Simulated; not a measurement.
## Molecular dynamics of LiFe8Se16

Input file:

```yaml
crystal:
  lattice:
    - [9.577, 0.0, 0.0]
    - [0.0, 5.7782, 0.0]
    - [0.0, 0.0, 17.37315]
  atoms:
    - { symbol: Fe, position: [0.0, 0.0, 0.0575601], spin: 2.46 }
    - { symbol: Fe, position: [0.25019465, 0.50003277, 0.16430577], spin: 0.19 }
    - { symbol: Se, position: [0.1074, 0.3692, 0.0575601] }
    - { symbol: Se, position: [0.3926, 0.6308, 0.0575601] }
    - { symbol: Se, position: [0.35405126, 0.13469484, 0.1609583] }
    - { symbol: Se, position: [0.14627673, 0.86526943, 0.16121179] }
    - { symbol: Fe, position: [-7.662e-05, -9.859e-05, 0.26194513], spin: -0.2 }
    - { symbol: Fe, position: [0.2517196, 0.49780417, 0.3392237], spin: 1.47 }
    - { symbol: Se, position: [0.09918706, 0.35463294, 0.25707191] }
    - { symbol: Se, position: [0.40257144, 0.64372206, 0.25642074] }
    - { symbol: Se, position: [0.35822579, 0.15869807, 0.36740825] }
    - { symbol: Se, position: [0.14836159, 0.845278, 0.36842433] }
    - { symbol: Fe, position: [0.5, 0.0, 0.0575601], spin: 2.44 }
    - { symbol: Fe, position: [0.750196, 0.49964375, 0.16406659], spin: 0.19 }
    - { symbol: Se, position: [0.6074, 0.3692, 0.0575601] }
    - { symbol: Se, position: [0.8926, 0.6308, 0.0575601] }
    - { symbol: Se, position: [0.85411868, 0.13464677, 0.16101848] }
    - { symbol: Se, position: [0.64629707, 0.86519756, 0.16086395] }
    - { symbol: Fe, position: [0.50029818, 0.00010185, 0.26251569], spin: -0.26 }
    - { symbol: Fe, position: [0.74840922, 0.50183855, 0.33952092], spin: 1.47 }
    - { symbol: Se, position: [0.59785278, 0.35668402, 0.25634295] }
    - { symbol: Se, position: [0.90082296, 0.6449536, 0.25716534] }
    - { symbol: Se, position: [0.85136522, 0.15389351, 0.36821704] }
    - { symbol: Se, position: [0.64158742, 0.84086456, 0.36758572] }
    - { symbol: Li, position: [1.00099272, 0.4972049, 0.41576385] }
magnetization:
  spin_polarized: true
basis:
  ecutwfc: 420.0
kpoints:
  mp_grid: { grid: [1, 2, 1] }
hamiltonian:
  xc: pbe
scf:
  occupations: { method: fermi_dirac, width: 0.05 }
  lower_state_search: "off"
md:
  timestep: 1
  n_steps: 70
  ensemble: nvt_nose_hoover
  temperature: 700.0
  initial_velocities: maxwell_boltzmann
  seed: 707592
  nose_hoover: { tau: 100.0, chain_length: 1 }
  constraints: [{ sites: [0, 2, 3, 12, 14, 15] }]
```

Run as:

```bash
$ dft run input.yaml --threads 4 --pin off --max-ram 10240MiB --backend cpu --events-out ev --progress --plain --runs-dir out
```

It starts from a relaxed structure.

Output, in part (one step line in 3):

```
md step     0: t =     0.00 fs  T =   700.0 K  F+E_penalty+E_count = -123555.82353467 eV  E_kin = 1.719158 eV  conserved = -123554.10437668 eV  (46 SCF iters)
md step     3: t =     3.00 fs  T =   688.7 K  F+E_penalty+E_count = -123555.79578889 eV  E_kin = 1.691421 eV  conserved = -123554.10437195 eV  (35 SCF iters)
md step     6: t =     6.00 fs  T =   655.0 K  F+E_penalty+E_count = -123555.71289046 eV  E_kin = 1.608629 eV  conserved = -123554.10432622 eV  (28 SCF iters)
md step     9: t =     9.00 fs  T =   601.9 K  F+E_penalty+E_count = -123555.58225064 eV  E_kin = 1.478320 eV  conserved = -123554.10423579 eV  (28 SCF iters)
md step    12: t =    12.00 fs  T =   535.3 K  F+E_penalty+E_count = -123555.41793679 eV  E_kin = 1.314714 eV  conserved = -123554.10409901 eV  (28 SCF iters)
md step    15: t =    15.00 fs  T =   463.4 K  F+E_penalty+E_count = -123555.24022177 eV  E_kin = 1.138178 eV  conserved = -123554.10393765 eV  (23 SCF iters)
md step    18: t =    18.00 fs  T =   395.8 K  F+E_penalty+E_count = -123555.07247272 eV  E_kin = 0.972087 eV  conserved = -123554.10379107 eV  (25 SCF iters)
md step    21: t =    21.00 fs  T =   340.8 K  F+E_penalty+E_count = -123554.93526066 eV  E_kin = 0.836952 eV  conserved = -123554.10370829 eV  (24 SCF iters)
md step    24: t =    24.00 fs  T =   303.1 K  F+E_penalty+E_count = -123554.84022120 eV  E_kin = 0.744379 eV  conserved = -123554.10370874 eV  (21 SCF iters)
md step    27: t =    27.00 fs  T =   282.8 K  F+E_penalty+E_count = -123554.78756540 eV  E_kin = 0.694637 eV  conserved = -123554.10377061 eV  (17 SCF iters)
md step    30: t =    30.00 fs  T =   276.6 K  F+E_penalty+E_count = -123554.76880361 eV  E_kin = 0.679374 eV  conserved = -123554.10385165 eV  (18 SCF iters)
md step    33: t =    33.00 fs  T =   279.7 K  F+E_penalty+E_count = -123554.77221622 eV  E_kin = 0.687028 eV  conserved = -123554.10391809 eV  (18 SCF iters)
md step    36: t =    36.00 fs  T =   288.0 K  F+E_penalty+E_count = -123554.78732373 eV  E_kin = 0.707245 eV  conserved = -123554.10396187 eV  (24 SCF iters)
md step    39: t =    39.00 fs  T =   298.3 K  F+E_penalty+E_count = -123554.80664993 eV  E_kin = 0.732634 eV  conserved = -123554.10398617 eV  (27 SCF iters)
md step    42: t =    42.00 fs  T =   308.8 K  F+E_penalty+E_count = -123554.82542741 eV  E_kin = 0.758474 eV  conserved = -123554.10399976 eV  (24 SCF iters)
md step    45: t =    45.00 fs  T =   318.3 K  F+E_penalty+E_count = -123554.84059398 eV  E_kin = 0.781719 eV  conserved = -123554.10400674 eV  (28 SCF iters)
md step    48: t =    48.00 fs  T =   325.8 K  F+E_penalty+E_count = -123554.84996516 eV  E_kin = 0.800169 eV  conserved = -123554.10401115 eV  (32 SCF iters)
md step    51: t =    51.00 fs  T =   330.7 K  F+E_penalty+E_count = -123554.85187482 eV  E_kin = 0.812113 eV  conserved = -123554.10401151 eV  (27 SCF iters)
md step    54: t =    54.00 fs  T =   332.4 K  F+E_penalty+E_count = -123554.84531062 eV  E_kin = 0.816459 eV  conserved = -123554.10401112 eV  (40 SCF iters)
md step    57: t =    57.00 fs  T =   330.8 K  F+E_penalty+E_count = -123554.82951904 eV  E_kin = 0.812352 eV  conserved = -123554.10400895 eV  (33 SCF iters)
md step    60: t =    60.00 fs  T =   325.6 K  F+E_penalty+E_count = -123554.80441748 eV  E_kin = 0.799593 eV  conserved = -123554.10399390 eV  (26 SCF iters)
md step    63: t =    63.00 fs  T =   317.3 K  F+E_penalty+E_count = -123554.77135643 eV  E_kin = 0.779390 eV  conserved = -123554.10396979 eV  (27 SCF iters)
md step    66: t =    66.00 fs  T =   307.2 K  F+E_penalty+E_count = -123554.73306578 eV  E_kin = 0.754348 eV  conserved = -123554.10393808 eV  (27 SCF iters)
md step    69: t =    69.00 fs  T =   296.6 K  F+E_penalty+E_count = -123554.69348117 eV  E_kin = 0.728319 eV  conserved = -123554.10390219 eV  (22 SCF iters)
md step    70: t =    70.00 fs  T =   293.3 K  F+E_penalty+E_count = -123554.68080141 eV  E_kin = 0.720222 eV  conserved = -123554.10388976 eV  (22 SCF iters)
```

The run went to its last step. The conserved energy stayed within 0.028 meV per atom of its start (net change 0.019 meV per atom), so the integration is sound. The mean temperature of the second half is 55 % below the set value. A run of 0.07 ps of so small a system gives no equilibrium averages. Limits of this set-up: coarse k mesh, thin slab, slab without dipole correction.

Mean squared displacements from the first frame to the last: Fe 0.02 Å², Se 0.02 Å², Li 0.31 Å².

Last frame:

```xyz
25
Lattice="9.5770 0.0000 0.0000 0.0000 5.7782 0.0000 0.0000 0.0000 17.3731" Properties=species:S:1:pos:R:3
Fe 0.000 0.000 1.000
Fe 2.281 2.869 2.871
Se 1.029 2.133 1.000
Se 3.760 3.645 1.000
Se 3.300 0.768 2.734
Se 1.290 4.971 2.779
Fe -0.063 0.030 4.601
Fe 2.328 2.753 5.712
Se 0.743 2.081 4.473
Se 3.727 3.766 4.389
Se 3.511 0.982 6.394
Se 1.603 4.966 6.339
Fe 4.788 0.000 1.000
Fe 7.166 2.990 2.916
Se 5.817 2.133 1.000
Se 8.548 3.645 1.000
Se 8.043 0.803 2.830
Se 6.102 5.029 2.833
Fe 4.756 0.095 4.491
Fe 7.014 2.876 6.100
Se 5.647 2.144 4.521
Se 8.530 3.798 4.652
Se 8.068 0.944 6.625
Se 6.148 5.010 6.261
Li 9.159 2.997 7.559
```

Time of the run: 19 min on 4 threads of AMD EPYC 9R45 96-Core Processor (Zen 5), with other jobs on the host, peak memory 3.8 GiB.
